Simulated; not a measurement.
# ClF2HSeZr: a spread of methods and bases, part 2 of 2

Gaussian basis; the settings change from run to run. The steps go on from the part before.

**7. SVWN5/def2-mTZVP**

This run has unrestricted orbitals.

Contents of in.yaml:

```yaml
crystal:
  periodic: [false, false, false]
  atoms:
    - {symbol: F, position_ang: [-0.503273, -1.059128, 1.600897]}
    - {symbol: Zr, position_ang: [0.318755, -0.503384, -0.001914]}
    - {symbol: F, position_ang: [2.160706, -0.888811, -0.038889]}
    - {symbol: Cl, position_ang: [-0.756053, -1.550335, -1.791947]}
    - {symbol: Se, position_ang: [0.086081, 2.045307, -0.193471]}
    - {symbol: H, position_ang: [-1.264117, 1.892351, 0.379124]}
basis:
  gaussian: {orbitals: def2-mTZVP}
magnetization: {spin_polarized: true, initial_magnetization: 0}
hamiltonian: {xc: {name: SVWN5}}
output: {forces: true}
```

Started as:

```
$ dft run in.yaml --threads 4 --pin off --events-out ev --progress --plain --max-ram 10444MiB
```

The program printed:

```text
Functional definition: SVWN5
  name "SVWN5"
  cite "Dirac, Proc. Camb. Phil. Soc. 26, 376 (1930) doi:10.1017/S0305004100016108"
  cite "Slater, Phys. Rev. 81, 385 (1951) doi:10.1103/PhysRev.81.385"
  cite "Vosko, Wilk & Nusair, Can. J. Phys. 58, 1200 (1980) doi:10.1139/p80-159"
  exchange = slater_x
  correlation = vwn5_c
1250 factors; their error is unknown
mean field evaluation 1: about -84438.4178 eV, gradient 3.9e1 eV
mean field evaluation 2: about -84375.2154 eV, gradient 1.5e2 eV
mean field evaluation 4: about -84442.7220 eV, gradient 8.4e0 eV
mean field evaluation 8: about -84443.0982 eV, gradient 2.4e-1 eV
mean field evaluation 16: about -84443.0622 eV, gradient 6.9e-4 eV
mean field -84443.06217990 eV, -3103.2252975481 hartree, gradient 2.4e-5 eV, S^2 0.000000; 0 other end points of the search recorded, 0 dependent functions left out
the calculation of the forces begins
reference -84443.06223555 eV, -3103.2252995930 hartree; 41, 41 occupied and 91, 91 virtual orbitals, 1250 factors
Total energy: -84443.06223555 eV, -3103.2252995930 hartree
Atom 0 at    -0.503273    -1.059128     1.600897 Å, force    -0.114317    -0.037822     0.154896 eV/Å
Atom 1 at     0.318755    -0.503384    -0.001914 Å, force    -0.070316     0.263268    -0.144237 eV/Å
Atom 2 at     2.160706    -0.888811    -0.038889 Å, force     0.180745    -0.019884    -0.021906 eV/Å
Atom 3 at    -0.756053    -1.550335    -1.791947 Å, force    -0.011586     0.008530    -0.003045 eV/Å
Atom 4 at     0.086081     2.045307    -0.193471 Å, force     0.341186    -0.169546    -0.127099 eV/Å
Atom 5 at    -1.264117     1.892351     0.379124 Å, force    -0.325712    -0.044545     0.141391 eV/Å
Dipole moment:    -0.096076     0.131694     0.077222 e Å
```

Run time: 1.9 s. Hardware: 4 threads of Arm Neoverse V1, shared host.

Largest force 0.402 eV/Å, dipole 0.87 D, ⟨S²⟩ 0.000.

**8. rPW86-PBE/def2-SVPD**

Options: D4 dispersion.

Changes to in.yaml since step 7:

```diff
@@ -10,5 +10,4 @@
 basis:
-  gaussian: {orbitals: def2-mTZVP}
-magnetization: {spin_polarized: true, initial_magnetization: 0}
-hamiltonian: {xc: {name: SVWN5}}
+  gaussian: {orbitals: def2-SVPD}
+hamiltonian: {xc: {name: rPW86-PBE}, dispersion: d4}
 output: {forces: true}
```

Same command.

The program printed:

```text
Functional definition: rPW86-PBE
  name "rPW86-PBE"
  cite "Murray, Lee & Langreth, J. Chem. Theory Comput. 5, 2754 (2009) doi:10.1021/ct900365q"
  cite "Perdew, Burke & Ernzerhof, Phys. Rev. Lett. 77, 3865 (1996) doi:10.1103/PhysRevLett.77.3865"
  parent pbe
  exchange = rpw86_x
  correlation = pbe_c
1439 factors; their error is unknown
mean field evaluation 1: about -84633.9583 eV, gradient 5.9e1 eV
mean field evaluation 2: about -84546.9916 eV, gradient 2.4e2 eV
mean field evaluation 4: about -84639.2242 eV, gradient 1.3e1 eV
mean field evaluation 8: about -84639.7367 eV, gradient 2.6e-1 eV
mean field evaluation 16: about -84639.7047 eV, gradient 2.4e-4 eV
mean field -84639.70474497 eV, -3110.4517785254 hartree, gradient 6.5e-5 eV, S^2 0.000000; 0 other end points of the search recorded, 0 dependent functions left out
the calculation of the forces begins
reference -84639.70489397 eV, -3110.4517840010 hartree; 41, 41 occupied and 115, 115 virtual orbitals, 1439 factors
Total energy: -84639.90432221 eV, -3110.4591128534 hartree
Atom 0 at    -0.503273    -1.059128     1.600897 Å, force    -0.488477    -0.315490     0.936196 eV/Å
Atom 1 at     0.318755    -0.503384    -0.001914 Å, force    -0.294728     0.421291    -0.403823 eV/Å
Atom 2 at     2.160706    -0.888811    -0.038889 Å, force     1.099805    -0.209937    -0.029336 eV/Å
Atom 3 at    -0.756053    -1.550335    -1.791947 Å, force    -0.286354    -0.276102    -0.478139 eV/Å
Atom 4 at     0.086081     2.045307    -0.193471 Å, force     0.336195     0.413863    -0.181271 eV/Å
Atom 5 at    -1.264117     1.892351     0.379124 Å, force    -0.366441    -0.033625     0.156372 eV/Å
Dipole moment:    -0.050003     0.121094     0.068315 e Å
```

Run time: 6.5 s. Hardware: 4 threads of Arm Neoverse V1, shared host.

Largest force 1.120 eV/Å, dipole 0.71 D.

**9. SPW92/ANO-RCC-VTZP**

Options: unrestricted orbitals, a grid of angular degree 23.

Changes to in.yaml since step 8:

```diff
@@ -10,4 +10,5 @@
 basis:
-  gaussian: {orbitals: def2-SVPD}
-hamiltonian: {xc: {name: rPW86-PBE}, dispersion: d4}
+  gaussian: {orbitals: ANO-RCC-VTZP, final_grid: {core_spheres: 8, valence_spheres: 7, degree: 23}}
+magnetization: {spin_polarized: true, initial_magnetization: 0}
+hamiltonian: {xc: {name: SPW92}}
 output: {forces: true}
```

Launched as before.

The program printed:

```text
Functional definition: SPW92
  name "SPW92"
  cite "Dirac, Proc. Camb. Phil. Soc. 26, 376 (1930) doi:10.1017/S0305004100016108"
  cite "Slater, Phys. Rev. 81, 385 (1951) doi:10.1103/PhysRev.81.385"
  cite "Perdew & Wang, Phys. Rev. B 45, 13244 (1992) doi:10.1103/PhysRevB.45.13244"
  exchange = slater_x
  correlation = pw_c
1805 factors; their error is unknown
mean field evaluation 1: about -181766.6396 eV, gradient 3.8e1 eV
mean field evaluation 2: about -181721.6255 eV, gradient 1.3e2 eV
mean field evaluation 4: about -181770.5236 eV, gradient 9.4e0 eV
mean field evaluation 8: about -181770.9928 eV, gradient 2.0e-1 eV
mean field evaluation 16: about -181770.9563 eV, gradient 6.0e-4 eV
mean field -181770.95625469 eV, -6679.9594335805 hartree, gradient 7.5e-5 eV, S^2 0.000000; 0 other end points of the search recorded, 0 dependent functions left out
the calculation of the forces begins
reference -181770.95632428 eV, -6679.9594361378 hartree; 55, 55 occupied and 164, 164 virtual orbitals, 1805 factors
Total energy: -181770.95632428 eV, -6679.9594361378 hartree
Relativity: scalar
Atom 0 at    -0.503273    -1.059128     1.600897 Å, force     0.157088     0.128467    -0.342432 eV/Å
Atom 1 at     0.318755    -0.503384    -0.001914 Å, force     0.020455    -0.033989     0.102181 eV/Å
Atom 2 at     2.160706    -0.888811    -0.038889 Å, force    -0.386024     0.104722    -0.007788 eV/Å
Atom 3 at    -0.756053    -1.550335    -1.791947 Å, force     0.144117     0.151664     0.237885 eV/Å
Atom 4 at     0.086081     2.045307    -0.193471 Å, force     0.205104    -0.284018    -0.059420 eV/Å
Atom 5 at    -1.264117     1.892351     0.379124 Å, force    -0.140740    -0.066845     0.069573 eV/Å
Dipole moment:    -0.072763     0.131315     0.048023 e Å
```

Run time: 6.5 s. Hardware: 4 threads of Arm Neoverse V1, shared host; peak memory 0.6 GiB.

Largest force 0.400 eV/Å, dipole 0.76 D, ⟨S²⟩ 0.000.

**10. B97M-V/def2-SVP**

Set apart from the defaults: charge +1, multiplicity 2, atoms shaken by 0.03 Å.

Contents of in.yaml:

```yaml
crystal:
  periodic: [false, false, false]
  atoms:
    - {symbol: F, position_ang: [-0.532352, -1.035176, 1.605429]}
    - {symbol: Zr, position_ang: [0.339565, -0.478720, -0.007949]}
    - {symbol: F, position_ang: [2.082681, -0.938071, -0.028206]}
    - {symbol: Cl, position_ang: [-0.737801, -1.609348, -1.819969]}
    - {symbol: Se, position_ang: [0.059570, 2.001783, -0.168877]}
    - {symbol: H, position_ang: [-1.285412, 1.914196, 0.390029]}
basis:
  gaussian: {orbitals: def2-SVP}
total_charge: 1
magnetization: {spin_polarized: true, initial_magnetization: 1}
hamiltonian: {xc: {name: B97M-V}}
output: {forces: true}
```

Launched as before.

The program printed:

```text
Functional definition: B97M-V
  name "B97M-V"
  cite "Mardirossian & Head-Gordon, J. Chem. Phys. 142, 074111 (2015) doi:10.1063/1.4907719"
  cite "Becke, J. Chem. Phys. 107, 8554 (1997) doi:10.1063/1.475007"
  cite "Vydrov & Van Voorhis, J. Chem. Phys. 133, 244103 (2010) doi:10.1063/1.3521275"
  # Of w^i u^j: cxij and so on, Table III.
  parameter cx00 = 1.000
  parameter cx01 = 1.308
  parameter cx02 = 1.901
  parameter cx10 = 0.416
  parameter cx11 = 3.070
  parameter css00 = 1.000
  parameter css02 = -1.855
  parameter css10 = -5.668
  parameter css32 = -20.497
  parameter css42 = -20.364
  parameter cos00 = 1.000
  parameter cos01 = 1.573
  parameter cos03 = -6.298
  parameter cos10 = 2.535
  parameter cos32 = -6.427
  parameter b = 6.0
  parameter c = 0.01
  gx(w, u) = cx00 + cx01*u + cx02*u^2 + (cx10 + cx11*u)*w
  gss(w, u) = css00 + css02*u^2 + css10*w + (css32*w^3 + css42*w^4)*u^2
  gos(w, u) = cos00 + cos01*u + cos03*u^3 + cos10*w + cos32*w^3*u^2
  exchange = spin_sum(e_x_unif_s*gx(b97_w, b97_u_x))
  correlation = spin_sum(e_c_pw_mod_same_spin*gss(b97_w, b97_u_same))
      + integral(e_c_pw_mod_opposite_spin*gos(b97_w_opposite, b97_u_opposite)) + vv10(b, c)
1173 factors; their error is unknown
mean field evaluation 1: about -84555.6122 eV, gradient 5.8e1 eV
mean field evaluation 2: about -84236.6782 eV, gradient 2.6e2 eV
mean field evaluation 4: about -84560.3293 eV, gradient 3.5e1 eV
mean field evaluation 8: about -84567.8865 eV, gradient 8.1e-1 eV
mean field evaluation 16: about -84567.7648 eV, gradient 1.8e-3 eV
mean field evaluation 32: about -84566.8660 eV, gradient 6.3e0 eV
mean field -84567.76481909 eV, -3107.8080350117 hartree, gradient 5.8e-5 eV, S^2 0.755211; 5 other end points of the search recorded, 0 dependent functions left out
the calculation of the forces begins
reference -84567.76493765 eV, -3107.8080393688 hartree; 41, 40 occupied and 73, 74 virtual orbitals, 1173 factors
Total energy: -84567.76493765 eV, -3107.8080393688 hartree
Atom 0 at    -0.532352    -1.035176     1.605429 Å, force     0.616236     0.577856    -1.026538 eV/Å
Atom 1 at     0.339565    -0.478720    -0.007949 Å, force    -2.684940    -3.901030     0.849103 eV/Å
Atom 2 at     2.082681    -0.938071    -0.028206 Å, force     2.161921    -0.312090     0.007982 eV/Å
Atom 3 at    -0.737801    -1.609348    -1.819969 Å, force     0.294577     0.652339     0.468561 eV/Å
Atom 4 at     0.059570     2.001783    -0.168877 Å, force     0.028340     2.976490    -0.478613 eV/Å
Atom 5 at    -1.285412     1.914196     0.390029 Å, force    -0.416133     0.006436     0.179505 eV/Å
Dipole moment:    -0.138329     0.877829    -0.021853 e Å
```

It took 20 s on 4 threads of Arm Neoverse V1, shared host.

Largest force 4.811 eV/Å, ⟨S²⟩ 0.755.

**11. All runs side by side**

| level | charge | multiplicity | geometry | functions | energy (eV) | time |
| --- | --- | --- | --- | --- | --- | --- |
| wB97X/def2-SVPD | 0 | 1 | relaxed | 156 | -84594.856 | 9.5 s |
| wB97X-V/def2-mTZVPP | 0 | 1 | shaken | 149 | -84602.678 | 47 s |
| PBE0-DH/ANO-RCC-VTZP | 0 | 1 | relaxed | 219 | -182031.675 | 70 s |
| MP2/STO-3G | 0 | 1 | relaxed | 65 | -179428.414 | 0.65 s |
| B97/x2c-TZVPPall | 0 | 1 | relaxed | 245 | -182055.669 | 54 s |
| SVWN5/def2-mTZVP | 0 | 1 | relaxed | 132 | -84443.062 | 1.9 s |
| rPW86-PBE/def2-SVPD | 0 | 1 | relaxed | 156 | -84639.904 | 6.5 s |
| SPW92/ANO-RCC-VTZP | 0 | 1 | relaxed | 219 | -181770.956 | 6.5 s |
| B97M-V/def2-SVP | 1 | 2 | shaken | 114 | -84567.765 | 20 s |

**12. Outcome**

The summary covers parts 1 to 2.

| quantity | value |
| --- | --- |
| runs | 9 |
| quickest | MP2/STO-3G, 0.65 s |
| slowest | PBE0-DH/ANO-RCC-VTZP, 70 s |
| spread of total energies, same state and geometry | 97612.6 eV |
| dipole, same state and geometry | 0.61 to 0.87 D |

In words: Run time spans a factor of 108, from MP2/STO-3G to PBE0-DH/ANO-RCC-VTZP. The jobs differ in tasks and options as well as level. The totals spread over 97613 eV; they can't be compared across methods or bases. Some of these runs are scalar-relativistic and others not, which shifts the totals of all-electron atoms past neon by eV; core potentials, where a basis has them, take the core out of the total altogether. At the PBE0-D4/def2-TZVP geometry and in the same state, runs without warnings or point charges leave forces up to 1.12 eV/Å (rPW86-PBE/def2-SVPD). At that geometry and state the dipole changes by 42 % between the lowest and highest value.
